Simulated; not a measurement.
# Zr2Al3N: from a guess to a relaxed structure, part 3 of 4

Aim: relax a trial structure of Zr2Al3N and see where it ends.

DFT PBE, scalar-relativistic, plane waves, PAW.

## (4) Spin check on a coarse mesh

input.yaml

```yaml
crystal:
  lattice:
    - [2.8351754006, 0.0, 0.0]
    - [0.0, 2.8351754006, 0.0]
    - [0.0, 0.0, 12.7647362368]
  atoms:
    - { symbol: Zr, position: [0.5, 0.0, 0.2007512162], spin: 1.0 }
    - { symbol: Zr, position: [0.0, 0.5, 0.7992487838], spin: 1.0 }
    - { symbol: Al, position: [0.0, 0.0, 0.4017729008] }
    - { symbol: Al, position: [0.0, 0.0, 0.5982270992] }
    - { symbol: Al, position: [0.5, 0.5, 0.0] }
    - { symbol: "N", position: [0.5, 0.5, 0.5] }
basis:
  ecutwfc: 420
kpoints:
  mp_grid: { grid: [6, 6, 2] }
hamiltonian:
  xc: pbe
scf:
  occupations: { method: gaussian, width: 0.1 }
  lower_state_search: "off"
output:
  forces: true
  stress: true
  eigenvalues: true
  populations: true
magnetization:
  spin_polarized: true
```

On the command line:

```
$ dft run input.yaml --threads 1 --pin off --max-ram 2560MiB --backend cpu --events-out ev --progress --plain --runs-dir out
```

The program printed (excerpt; [...] marks lines left out):

```text
[...]
SCF converged after 17 iterations
Magnetization: 0.4090 μB (19.2045 up, 18.7955 down)
Absolute magnetization: 0.4143 μB (∫|ρ↑−ρ↓|, with the PAW one-centre terms)
Spin contamination: 0.0113 ħ² per cell (⟨S²⟩ above its minimum at these occupations)
[...]
       -0.000000       0.000000       0.153404
  P = ⅓ Tr σ = 0.0462 GPa (0.462 kbar)
--- Band table (eV; the first three rows and the last of 40) ---
[... band rows left out ...]
[...]
--- Löwdin populations: 6 sites ---
  site symbol       q [e]    m [muB]
     0     Zr     11.8303     0.1882
     1     Zr     11.8303     0.1882
     2     Al      2.5938     0.0035
     3     Al      2.5938     0.0035
     4     Al      3.1279     0.0177
     5      N      5.7952     0.0010
  spilling = 0.006015 (of n_electrons = 38.000000)
```

Wall time 21 s (1 thread of Arm Neoverse V2, shared host); peak memory 0.36 GiB.

By site:

```csv
atom,moment in the atom's sphere (μB),Löwdin electrons
Zr1,0.12,11.83
Zr2,0.12,11.83
Al3,0.00,2.59
Al4,0.00,2.59
Al5,0.01,3.13
N6,0.00,5.80
```

The Löwdin counts miss 0.23 of the 38 electrons, which the atomic orbitals do not span, so they are no charges.

The same cell is solved with trial moments on Zr. The largest site moment that stays is 0.12 μB and the cell's total 0.41 μB. The workflow keeps spin only above 0.25 μB on a site, so the next run goes without spin, although a moment survived, so a magnetic state may lie a little lower.

[end of part 3 of 4]
